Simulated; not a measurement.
# Rb3ClO: one candidate structure

Where does Rb3ClO go from the start given, structure listed in a database for this formula (Pm-3m, No. 221)?

Computed with an electronic-structure code (DFT r2SCAN, scalar-relativistic, plane waves, PAW, unless a step's input says otherwise).

## 1. The structure to begin with

The structure is cubic, space group Pm-3m (No. 221). Conventional cell: a = 5.534 Å, b = 5.534 Å, c = 5.534 Å, α = 90.00°, β = 90.00°, γ = 90.00°. Rb (site symmetry 4/mmm) is surrounded by 2 O at 2.77 Å and 8 Rb at 3.91 Å and 4 Cl at 3.91 Å. Cl (site symmetry m-3m) has 12 Rb at 3.91 Å as nearest neighbours. O (site symmetry m-3m) is surrounded by 6 Rb at 2.77 Å.

As a file:

```
CELL_PARAMETERS angstrom
5.53368 0.00000 0.00000
0.00000 5.53368 0.00000
0.00000 0.00000 5.53368
ATOMIC_POSITIONS crystal
Rb 0.00000 0.00000 0.50000
Rb 0.00000 0.50000 0.00000
Rb 0.50000 0.00000 0.00000
Cl 0.50000 0.50000 0.50000
O 0.00000 0.00000 0.00000
```

## 2. Quick check of gap, pressure and forces

Contents of input.yaml:

```yaml
crystal:
  lattice:
    - [5.533679, 0.0, 0.0]
    - [0.0, 5.533679, 0.0]
    - [0.0, 0.0, 5.533679]
  atoms:
    - { symbol: Rb, position: [0.0, 0.0, 0.5] }
    - { symbol: Rb, position: [0.0, 0.5, 0.0] }
    - { symbol: Rb, position: [0.5, 0.0, 0.0] }
    - { symbol: Cl, position: [0.5, 0.5, 0.5] }
    - { symbol: O, position: [0.0, 0.0, 0.0] }
basis:
  ecutwfc: 500
kpoints:
  mp_grid: { grid: [4, 4, 4] }
hamiltonian:
  xc: r2scan
scf:
  occupations: { method: gaussian, width: 0.1 }
  lower_state_search: "off"
output:
  forces: true
  stress: true
  eigenvalues: true
```

Run with:

```sh
$ dft run input.yaml --threads 1 --pin off --max-ram 2560MiB --backend cpu --events-out ev --progress --plain --runs-dir out
```

Log (excerpt; [...] marks lines left out):

```text
[...]
SCF converged after 7 iterations
Free energy (F): -11490.890377 eV
[...]
E sigma→0 (E₀):  -11490.890377 eV
Fermi energy:    4.954770 eV
[...]
--- Forces (eV/Å), atoms counted from 1 ---
  atom   1  Rb    -0.00000000    -0.00000000    -0.00000000
  atom   2  Rb    -0.00000000    -0.00000000     0.00000000
  atom   3  Rb     0.00000000     0.00000000    -0.00000000
  atom   4  Cl     0.00000000     0.00000000     0.00000000
  atom   5  O     -0.00000000    -0.00000000     0.00000000
[...]
--- Stress (GPa, compression-positive) ---
       -0.953721       0.000000       0.000000
        0.000000      -0.953721       0.000000
        0.000000       0.000000      -0.953721
  P = ⅓ Tr σ = -0.9537 GPa (-9.537 kbar)
--- Band table (eV; the first three rows and the last of 10) ---
  k-point 0: bands = ["-23.8671", "-23.7558", "-23.7558", "-11.8302", "-11.1327", "-7.7429", "-7.7429", "-7.7429", "-7.4706", "-7.4706", "-7.4706", "-6.9530", "-6.9530", "-6.9530", "0.3927", "0.3927", "0.3927", "4.5313", "4.5313", "4.5313", "5.3648", "7.1393", "7.1393", "8.5341"]
[...]
```

Wall time 11 s (1 thread of Intel Xeon at 2.70GHz, shared host); peak memory 0.79 GiB.

From the probe: pressure -1.0 GPa, largest force 0.00 eV/Å, gap on this mesh 0.83 eV. The gap decides the next run's mesh: 6×6×6 points and a smearing of 0.02 eV.

## 3. The relaxation

Changes to input.yaml since step 2:

```diff
@@ -14,3 +14,3 @@
 kpoints:
-  mp_grid: { grid: [4, 4, 4] }
+  mp_grid: { grid: [6, 6, 6] }
 hamiltonian:
@@ -18,4 +18,3 @@
 scf:
-  occupations: { method: gaussian, width: 0.1 }
-  lower_state_search: "off"
+  occupations: { method: gaussian, width: 0.02 }
 output:
@@ -24 +23,10 @@
   eigenvalues: true
+  write_density: true
+  write_potential: true
+  elf: true
+  volumetric_format: npy
+relax:
+  adjacent_minimum: "off"
+  f_tol: 0.01
+  max_steps: 80
+  cell: { stress_tol: 0.05 }
```

Run with:

```sh
$ dft run input.yaml --threads 1 --pin off --max-ram 2560MiB --backend cpu --events-out ev --progress --plain --runs-dir out
```

Log:

```text
Warning: RAYON_NUM_THREADS=1 ignored (pool sized by the plan → 1); use --threads N
Engine: dft, x86_64-unknown-linux-gnu
Pseudopotentials: kind: paw
Pseudopotential: Rb, paw, valence charge 9, recommended cutoff 500 eV (meta_gga), Rb.paw
Pseudopotential: Cl, paw, valence charge 7, recommended cutoff 500 eV (meta_gga), Cl.paw
Pseudopotential: O, paw, valence charge 6, recommended cutoff 500 eV (meta_gga), O.paw
Functional definition: r2SCAN
  parameter k0 = 0.174
  parameter k1 = 0.065
  parameter a1 = 4.9479
  exchange = r2scan_x(k0 = k0, k1 = k1, a1 = a1)
  correlation = r2scan_c
Crystal: 5 atoms, lattice volume = 169.450 Å³
Basis set: ecut = 500 eV, 4337 PW (Γ), exchange–correlation on 180×180×180 points (64 copies of the dense FFT grid, shifted against one another)
Bands: 25, of which v1, the nominal top of the filled ones, is band 20 counted from 1 (19 counted from 0)
Symmetry: 48 space group operations
Space group: Pm-3m (ITA 221), of the structure as read, at distance tolerance 5.5e-5 Å
k-points: 20 of 216
Non-local potential: Rb, projectors of the file, l = 0: 3, l = 1: 2, l = 2: 2
Non-local potential: Cl, projectors of the file, l = 0: 2, l = 1: 2, l = 2: 2
Non-local potential: O, projectors of the file, l = 0: 2, l = 1: 2, l = 2: 1
PAW form: soft (Blöchl's): semilocal exchange-correlation on the pseudo side does not see the compensation charge
PAW frozen core: Rb, regenerated for the run's functional (the file was generated under x = pbe(κ = 0.804, μ = 0.2195149727645171), c = pbe(β = 0.06672455060314922))
PAW frozen core: Cl, regenerated for the run's functional (the file was generated under x = pbe(κ = 0.804, μ = 0.2195149727645171), c = pbe(β = 0.06672455060314922))
PAW frozen core: O, regenerated for the run's functional (the file was generated under x = pbe(κ = 0.804, μ = 0.2195149727645171), c = pbe(β = 0.06672455060314922))
PAW one-centre angular grid: Rb, 302 points (default); XC on 160 Gauss nodes
PAW one-centre angular grid: Cl, 302 points (default); XC on 160 Gauss nodes
PAW one-centre angular grid: O, 302 points (default); XC on 160 Gauss nodes
Initial density: superposition of atomic densities (neutral atoms: chi_scale 0, normalization atom), corrected by the library's trained network
Initial wavefunctions: pseudopotential atomic-orbital guess
Functional: x = r2scan, c = r2scan; τ floored in thin density (d = 2e-4 eV/Å³)
SCF iter   1: F=—  HF=-11490.829770 eV  |F-HF|=—  |Δ(HF+E_count)|=         —  Δρ=7.44e-3  dr2=1.23e-1  dr2_τ=5.21e-2  ethr=1.77e-3  ⟨swp⟩=9.4  Hψ=2929  notcnv=0
preconditioner: auto → Resta (q_TF=auto, 2.145 Å⁻¹)  ε∞=2.6  [insulator: Δε(μ)=1.278 eV  Ē_g=13.010 eV  σ=0.020 eV  W_gap=1.00  n_scr=26 (ndim 8)  ℏωp=16.6 eV  f_vac=0.089  D(μ)=0.00/eV (n_scr^D=0)  ε∞_Penn≈2.6]
SCF iter   2: F=—  HF=-11490.894794 eV  |F-HF|=—  |Δ(HF+E_count)|=   6.50e-2  Δρ=5.37e-3  dr2=2.45e-2  dr2_τ=8.49e-3  ethr=3.08e-4  ⟨swp⟩=3.0  Hψ=1121  notcnv=0  defer=20
SCF iter   3: F=—  HF=-11490.891649 eV  |F-HF|=—  |Δ(HF+E_count)|=   3.14e-3  Δρ=1.83e-3  dr2=3.99e-3  dr2_τ=2.66e-4  ethr=6.12e-5  ⟨swp⟩=2.4  Hψ=899  notcnv=0  defer=20
SCF iter   4: F=—  HF=-11490.891397 eV  |F-HF|=—  |Δ(HF+E_count)|=   2.52e-4  Δρ=5.09e-4  dr2=2.84e-4  dr2_τ=4.22e-5  ethr=9.98e-6  ⟨swp⟩=2.1  Hψ=680  notcnv=0  defer=20
SCF iter   5: F=—  HF=-11490.891401 eV  |F-HF|=—  |Δ(HF+E_count)|=   4.53e-6  Δρ=1.08e-4  dr2=2.64e-5  dr2_τ=2.72e-6  ethr=7.11e-7  ⟨swp⟩=2.0  Hψ=800  notcnv=0  defer=20
SCF iter   6: F=—  HF=-11490.891343 eV  |F-HF|=—  |Δ(HF+E_count)|=   5.83e-5  Δρ=2.39e-5  dr2=1.55e-6  dr2_τ=1.07e-7  ethr=6.59e-8  ⟨swp⟩=2.0  Hψ=609  notcnv=0  defer=20
SCF iter   7: F=-11490.891343 eV  HF=-11490.891343 eV  |F-HF|=3.29e-8  |Δ(HF+E_count)|=   1.99e-7  Δρ=3.93e-6  dr2=1.97e-8  dr2_τ=1.69e-9  ethr=2.50e-10  ⟨swp⟩=13.9  Hψ=4369  notcnv=0
SCF 1 converged in 7 iterations: F = -11490.891343 eV  dr2 = 1.97e-8
relax step   1: F+E_penalty+E_count = -11490.89134335 eV  Δ(F+E_penalty+E_count) = +0.000e0 eV  max|allowed force component| = 7.770e-30 eV/Å  Δτ_max = 0.0000 Å  P = -0.955 GPa  Ω = 169.450 Å³  (7 SCF iters, dr2 threshold 1.00e-7 eV, accepted)
Crystal: 5 atoms, lattice volume = 163.486 Å³
Basis set: ecut = 500 eV, 4139 PW (Γ), exchange–correlation on 180×180×180 points (64 copies of the dense FFT grid, shifted against one another)
Initial density: handed on by an earlier stage of this run
Initial wavefunctions: those handed on with the density
iter 1 solved again at ethr=3.59e-5 eV; its pass at ethr=3.10e-3 eV (dr2=1.44e-2 eV) is discarded
SCF iter   1: F=—  HF=-11490.893999 eV  |F-HF|=—  |Δ(HF+E_count)|=         —  Δρ=2.07e-3  dr2=1.44e-2  dr2_τ=1.64e-2  ethr=3.59e-5  ⟨swp⟩=1.8  Hψ=2853  notcnv=0
preconditioner: auto → Resta (q_TF=auto, 2.158 Å⁻¹)  ε∞=2.7  [insulator: Δε(μ)=1.041 eV  Ē_g=13.008 eV  σ=0.020 eV  W_gap=1.00  n_scr=26 (ndim 8)  ℏωp=16.9 eV  f_vac=0.073  D(μ)=0.00/eV (n_scr^D=0)  ε∞_Penn≈2.7]
SCF iter   2: F=—  HF=-11490.918608 eV  |F-HF|=—  |Δ(HF+E_count)|=   2.46e-2  Δρ=1.77e-3  dr2=5.16e-3  dr2_τ=8.36e-4  ethr=3.59e-5  ⟨swp⟩=3.3  Hψ=1107  notcnv=0
SCF iter   3: F=—  HF=-11490.917675 eV  |F-HF|=—  |Δ(HF+E_count)|=   9.33e-4  Δρ=4.06e-4  dr2=1.10e-3  dr2_τ=4.40e-5  ethr=1.29e-5  ⟨swp⟩=2.0  Hψ=920  notcnv=0
SCF iter   4: F=—  HF=-11490.917298 eV  |F-HF|=—  |Δ(HF+E_count)|=   3.77e-4  Δρ=1.76e-4  dr2=1.58e-4  dr2_τ=1.97e-6  ethr=2.76e-6  ⟨swp⟩=2.0  Hψ=606  notcnv=0
SCF iter   5: F=—  HF=-11490.917227 eV  |F-HF|=—  |Δ(HF+E_count)|=   7.10e-5  Δρ=5.83e-5  dr2=7.33e-6  dr2_τ=8.48e-7  ethr=3.94e-7  ⟨swp⟩=2.0  Hψ=884  notcnv=0
SCF iter   6: F=—  HF=-11490.917231 eV  |F-HF|=—  |Δ(HF+E_count)|=   3.86e-6  Δρ=1.60e-5  dr2=6.79e-7  dr2_τ=8.42e-8  ethr=1.83e-8  ⟨swp⟩=2.0  Hψ=840  notcnv=0
SCF iter   7: F=-11490.917231 eV  HF=-11490.917231 eV  |F-HF|=1.60e-8  |Δ(HF+E_count)|=   3.06e-7  Δρ=2.83e-6  dr2=2.22e-8  dr2_τ=7.78e-10  ethr=1.25e-9  ⟨swp⟩=11.2  Hψ=4051  notcnv=0
SCF 2 converged in 7 iterations: F = -11490.917231 eV  dr2 = 2.22e-8
relax step   2: F+E_penalty+E_count = -11490.91723138 eV  Δ(F+E_penalty+E_count) = -2.589e-2 eV  max|allowed force component| = 6.922e-30 eV/Å  Δτ_max = 0.0000 Å  P = -0.373 GPa  Ω = 163.486 Å³  energy of the carried Pulay correction = +7.935e-4 eV  (7 SCF iters, dr2 threshold 5.00e-7 eV, accepted)
Crystal: 5 atoms, lattice volume = 159.885 Å³
Basis set: ecut = 500 eV, 3959 PW (Γ), exchange–correlation on 180×180×180 points (64 copies of the dense FFT grid, shifted against one another)
iter 1 solved again at ethr=1.46e-5 eV; its pass at ethr=3.10e-3 eV (dr2=5.82e-3 eV) is discarded
SCF iter   1: F=—  HF=-11490.910094 eV  |F-HF|=—  |Δ(HF+E_count)|=         —  Δρ=1.36e-3  dr2=5.87e-3  dr2_τ=6.46e-3  ethr=1.46e-5  ⟨swp⟩=1.3  Hψ=2801  notcnv=0
preconditioner: auto → Resta (q_TF=auto, 2.166 Å⁻¹)  ε∞=2.7  [insulator: Δε(μ)=0.988 eV  Ē_g=13.011 eV  σ=0.020 eV  W_gap=1.00  n_scr=26 (ndim 8)  ℏωp=17.1 eV  f_vac=0.071  D(μ)=0.00/eV (n_scr^D=0)  ε∞_Penn≈2.7]
SCF iter   2: F=—  HF=-11490.922110 eV  |F-HF|=—  |Δ(HF+E_count)|=   1.20e-2  Δρ=1.11e-3  dr2=1.99e-3  dr2_τ=3.38e-4  ethr=1.46e-5  ⟨swp⟩=3.0  Hψ=1100  notcnv=0
SCF iter   3: F=—  HF=-11490.921750 eV  |F-HF|=—  |Δ(HF+E_count)|=   3.60e-4  Δρ=2.54e-4  dr2=4.24e-4  dr2_τ=1.54e-5  ethr=4.98e-6  ⟨swp⟩=2.0  Hψ=855  notcnv=0
SCF iter   4: F=—  HF=-11490.921600 eV  |F-HF|=—  |Δ(HF+E_count)|=   1.50e-4  Δρ=1.09e-4  dr2=5.74e-5  dr2_τ=7.68e-7  ethr=1.06e-6  ⟨swp⟩=2.0  Hψ=551  notcnv=0
SCF iter   5: F=—  HF=-11490.921527 eV  |F-HF|=—  |Δ(HF+E_count)|=   7.30e-5  Δρ=3.40e-5  dr2=2.34e-6  dr2_τ=2.57e-7  ethr=1.44e-7  ⟨swp⟩=2.0  Hψ=840  notcnv=0
SCF iter   6: F=-11490.921529 eV  HF=-11490.921529 eV  |F-HF|=4.25e-8  |Δ(HF+E_count)|=   1.52e-6  Δρ=9.51e-6  dr2=2.37e-7  dr2_τ=2.36e-8  ethr=8.68e-10  ⟨swp⟩=12.9  Hψ=4290  notcnv=0
SCF 3 converged in 6 iterations: F = -11490.921529 eV  dr2 = 2.37e-7
relax step   3: F+E_penalty+E_count = -11490.92152882 eV  Δ(F+E_penalty+E_count) = -4.297e-3 eV  max|allowed force component| = 2.097e-30 eV/Å  Δτ_max = 0.0000 Å  P = +0.043 GPa  Ω = 159.885 Å³  energy of the carried Pulay correction = +1.287e-3 eV  (6 SCF iters, dr2 threshold 3.47e-7 eV, accepted)
Basis set: ecut = 500 eV, 3959 PW (Γ), exchange–correlation on 160×160×160 points (64 copies of the dense FFT grid, shifted against one another)
Initial wavefunctions: pseudopotential atomic-orbital guess (no wavefunctions were taken with the density)
iter 1 solved again at ethr=1.73e-6 eV; its pass at ethr=3.10e-3 eV (dr2=6.91e-4 eV) is discarded
SCF iter   1: F=—  HF=-11490.920231 eV  |F-HF|=—  |Δ(HF+E_count)|=         —  Δρ=8.33e-5  dr2=1.28e-6  dr2_τ=7.34e-6  ethr=1.73e-6  ⟨swp⟩=3.3  Hψ=4096  notcnv=0
eigensolver tolerance schedule: the retry pair's looser diagonalisation over-reported the residual by 536.84 of it (diagonalisation noise at 0.43 of the residual, at the tolerance the schedule requests for it); recorded, not acted on — ethr = c·dr2/N_el stays at c = 1.0e-1
preconditioner: auto → Resta (q_TF=auto, 2.166 Å⁻¹)  ε∞=2.7  [insulator: Δε(μ)=0.866 eV  Ē_g=12.950 eV  σ=0.020 eV  W_gap=1.00  n_scr=26 (ndim 8)  ℏωp=17.1 eV  f_vac=0.073  D(μ)=0.00/eV (n_scr^D=0)  ε∞_Penn≈2.7]
SCF iter   2: F=—  HF=-11490.920235 eV  |F-HF|=—  |Δ(HF+E_count)|=   4.02e-6  Δρ=4.33e-5  dr2=3.26e-7  dr2_τ=4.37e-7  ethr=3.21e-9  ⟨swp⟩=2.7  Hψ=869  notcnv=0
SCF iter   3: F=—  HF=-11490.920236 eV  |F-HF|=—  |Δ(HF+E_count)|=   1.50e-6  Δρ=1.11e-5  dr2=1.73e-7  dr2_τ=2.86e-8  ethr=8.15e-10  ⟨swp⟩=2.0  Hψ=900  notcnv=0
SCF iter   4: F=—  HF=-11490.920236 eV  |F-HF|=—  |Δ(HF+E_count)|=   2.32e-8  Δρ=2.35e-6  dr2=5.45e-9  dr2_τ=2.16e-9  ethr=4.32e-10  ⟨swp⟩=2.0  Hψ=820  notcnv=0
SCF iter   5: F=—  HF=-11490.920236 eV  |F-HF|=—  |Δ(HF+E_count)|=   4.91e-9  Δρ=6.49e-7  dr2=7.15e-10  dr2_τ=6.37e-11  ethr=1.36e-11  ⟨swp⟩=2.5  Hψ=855  notcnv=0
SCF iter   6: F=—  HF=-11490.920236 eV  |F-HF|=—  |Δ(HF+E_count)|=  7.29e-10  Δρ=1.75e-7  dr2=5.13e-11  dr2_τ=4.09e-12  ethr=1.79e-12  ⟨swp⟩=2.5  Hψ=870  notcnv=0
SCF iter   7: F=-11490.920236 eV  HF=-11490.920236 eV  |F-HF|=0.00e0  |Δ(HF+E_count)|=  8.19e-11  Δρ=2.02e-8  dr2=7.22e-13  dr2_τ=6.11e-14  ethr=1.00e-12  ⟨swp⟩=6.0  Hψ=2337  notcnv=0
SCF 4 converged in 7 iterations: F = -11490.920236 eV  dr2 = 7.22e-13
relax step   4: F+E_penalty+E_count = -11490.92023639 eV  Δ(F+E_penalty+E_count) = +1.292e-3 eV  max|allowed force component| = 1.433e-30 eV/Å  Δτ_max = 0.0000 Å  P = +0.043 GPa  Ω = 159.885 Å³  stress off target by 4.34e-2 GPa  SCF on the basis re-selected at this cell (its energy is not comparable with the rows above)  (7 SCF iters)
basis re-selected at this cell: Δ(F+E_penalty+E_count) = +1.292e-3 eV, ΔP = +0.000 GPa vs the last step (what re-selecting the basis moved, of the pressure what is left beyond the Pulay correction that the steps carried, after the strain that the cell walked since its last selection, with what the two solves' SCF thresholds leave and, on support functions, any second-order correction that the steps lacked; it is no measure of the basis error at this ecutwfc). The dense FFT grid was sized anew with the basis: this SCF ran on 40×40×40 points, the steps before it on 45×45×45, so part of this shift can come from that change (see relax.cell in the input reference). This SCF's stress stands 4.34e-2 GPa from its target on what of the cell is left free (relax.cell.stress_tol is 5.00e-2 GPa) and its largest allowed force component is 1.43e-30 eV/Å (relax.f_tol is 1.00e-2 eV/Å): within both
SCF converged after 7 iterations
Free energy (F): -11490.920236 eV
Harris-Foulkes:  -11490.920236 eV  (|F-HF|=0.00e0)
Internal energy: -11490.920236 eV  (E = F + TS)
E sigma→0 (E₀):  -11490.920236 eV
Fermi energy:    5.452226 eV
--- Per-component energies (eV) ---
  E_band       = -277.457141
  E_kinetic    = 918.551360
  E_local      = -2381.321261  (includes V_loc(G=0)·N_el)
  E_nonlocal   = 591.887702
  E_hartree    = 697.910023
  E_xc         = -554.514899
  E_vxc        = -698.360043  (∫ρ·V_xc dr)
  E_paw        = -8730.071235  (= ΣΔE_a)
  E_vpaw       = -143.659319  (= ΣTr[D̂ρ^β])
  E_aug_tail   = 0.001032  (compensation charges beyond the density's cutoff)
  E_vtau       = 39.623359  (kinetic-family band-sum trace: ∫τ·v_τ [+ j·A + Jᵃ·Aᵃ] dr)
  E_ewald      = -2032.753828
  E_core_change = -0.609130  (= ΣΔE_core)
  E_smearing   = -0.000000  (= −TS)
  E_closure    = 0.000000  (closes the sum)
  Σ components = -11490.920236   (vs F -11490.920236, Δ=0.00e0)
--- Forces (eV/Å), atoms counted from 1 ---
  atom   1  Rb     0.00000000    -0.00000000     0.00000000
  atom   2  Rb    -0.00000000     0.00000000     0.00000000
  atom   3  Rb     0.00000000    -0.00000000     0.00000000
  atom   4  Cl    -0.00000000     0.00000000     0.00000000
  atom   5  O      0.00000000    -0.00000000    -0.00000000
  max |Σ_I F_I| component: 7.23e-31 eV/Å
--- Stress (GPa, compression-positive) ---
        0.043393       0.000000       0.000000
        0.000000       0.043393       0.000000
        0.000000       0.000000       0.043393
  P = ⅓ Tr σ = 0.0434 GPa (0.434 kbar)
--- Band table (eV; the first three rows and the last of 20) ---
  k-point 0: bands = ["-23.3659", "-23.2251", "-23.2251", "-11.5240", "-10.7534", "-7.2934", "-7.2934", "-7.2934", "-6.9537", "-6.9537", "-6.9537", "-6.4116", "-6.4116", "-6.4116", "0.7179", "0.7179", "0.7179", "5.0186", "5.0186", "5.0186", "5.8853", "7.5357", "7.5357", "8.9455", "8.9455"]
  k-point 1: bands = ["-23.3574", "-23.2330", "-23.2249", "-11.5262", "-10.7966", "-7.2668", "-7.2668", "-7.2367", "-6.9643", "-6.9643", "-6.9601", "-6.4304", "-6.4304", "-6.3691", "0.6418", "0.7024", "0.7024", "4.7490", "4.9913", "4.9913", "6.1986", "7.7057", "7.7549", "9.0633", "9.1818"]
  k-point 2: bands = ["-23.3358", "-23.2535", "-23.2247", "-11.5307", "-10.8784", "-7.1996", "-7.1996", "-7.1389", "-6.9985", "-6.9985", "-6.9729", "-6.4687", "-6.4687", "-6.2691", "0.5004", "0.6719", "0.6719", "4.2875", "4.9403", "4.9403", "6.9187", "8.0121", "8.3126", "9.3957", "9.8111"]
  k-point 19: bands = ["-23.2685", "-23.2685", "-23.2685", "-11.5162", "-11.2368", "-7.3708", "-7.3708", "-7.3708", "-6.7208", "-6.7208", "-6.7208", "-6.2129", "-6.2129", "-6.1941", "0.6563", "0.6563", "0.6563", "3.8003", "3.8003", "3.8003", "8.4065", "8.8237", "8.8237", "8.8237", "10.8962"]
--- Relaxed structure (3 steps of the walk, 3 accepted, 1 SCFs on fresh bases) ---
  F+E_penalty+E_count = -11490.92023639 eV   max|allowed force component| = 1.433e-30 eV/Å   (the final SCF, on the basis selected at the relaxed cell)
  cell:  # Å, volume = 159.8850 Å³
    - [5.427534630440132, 5.175936725540696e-34, 0.0]
    - [1.5447563095605955e-33, 5.427534630440132, 0.0]
    - [0.0, 0.0, 5.427534630440132]
  atoms:
    - { symbol: Rb, position: [-2.9003157219360466e-37, -1.1601262887190405e-36, 0.5] }
    - { symbol: Rb, position: [-2.900315721566672e-37, 0.5, -6.525710374119686e-37] }
    - { symbol: Rb, position: [0.5, 1.3776499678189477e-36, -2.900315721839764e-37] }
    - { symbol: Cl, position: [0.5, 0.5, 0.5] }
    - { symbol: O, position: [-4.640505154839825e-36, 3.552886759229031e-36, -2.9003157218661426e-37] }
```

It took 73 s on 1 thread of Intel Xeon at 2.70GHz, shared host; peak memory 0.86 GiB.

The steps of the relaxation:

| step | E - E(step 1) (eV/cell) | largest force component (eV/Å) | pressure (GPa) | volume (Å³) |
| --- | --- | --- | --- | --- |
| 1 | 0.0000 | 0.0000 | -0.96 | 169.45 |
| 2 | -0.0259 | 0.0000 | -0.37 | 163.49 |
| 3 | -0.0302 | 0.0000 | 0.04 | 159.89 |
| 4 | -0.0289 | 0.0000 | 0.04 | 159.89 |

Step 1 is the start. Step 4 repeats the geometry before it on a plane-wave basis chosen anew for that cell, so its energy need not be comparable with the rows above.

|  | before | after | change |
| --- | --- | --- | --- |
| a (Å) | 5.534 | 5.428 | -1.9 % |
| b (Å) | 5.534 | 5.428 | -1.9 % |
| c (Å) | 5.534 | 5.428 | -1.9 % |
| volume (Å³/atom) | 33.89 | 31.98 | -5.6 % |
| shortest distance (Å) | 2.767 | 2.714 | -1.9 % |
| space group (0.01 Å) | Pm-3m | Pm-3m | same |

The run keeps the 48 symmetry operations of the start, so it could not have lowered the symmetry.

Density in a lattice plane of the grid's cell (edges 5.43 and 5.43 Å, at 0.000 of the third edge), which holds Rb and O.

Ten even steps from ' ' (0.00 e/Å³) to '@' (7.50 e/Å³):
```
##**--..        ....::::::::::....        ..--**
--::..            ..::::::::::..            ..::
                    ..........                  
                                                
                                                
                                                
......                                      ....
::::::..                                  ..::::
::::::::..                              ..::::::
....::::..                              ..::::..
::::::::..                              ..::::::
::::::..                                  ..::::
......                                      ....
                                                
                                                
                                                
                    ..........                  
--::..            ..::::::::::..            ..::
##**--..        ....::::::::::....        ..--**
@@%%==..        ..::::......::::..        ..==%%
```
Columns run along the first of these edges and rows up along the second, over one cell in 24 and 20 even steps from the bottom left corner. Atoms in the plane (fractional): Rb at (1.00, 0.50), Rb at (0.50, 1.00), O at (1.00, 1.00).

ELF in the same plane.

Ten even steps from '0' (0.00) to '9' (0.87):
```
679962048984248984026997
999862038999899983026899
887641015899999851014678
333221002689998620012233
000000000245654200000000
554320000001110000002345
999863100000000000136899
899997300000000000379999
248998510000000001589984
016998620000000002689961
248998510000000001589984
899997300000000000379999
999863100000000000136899
554320000001110000002345
000000000245654200000000
333221002689998620012233
887641015899999851014678
999862038999899983026899
679962048984248984026997
258972049971017994027985
```
Columns run along the first of these edges and rows up along the second, over one cell in 24 and 20 even steps from the bottom left corner. Atoms in the plane (fractional): Rb at (1.00, 0.50), Rb at (0.50, 1.00), O at (1.00, 1.00).

Both are smooth fields of the valence electrons: close to the nuclei they are not physical.

Maxima of ELF outside the ion cores: 0.87 in the shell around Cl, 0.8 Å from Cl; 0.83 in the shell around O, 0.7 Å from O.

[end of part 1 of 2]
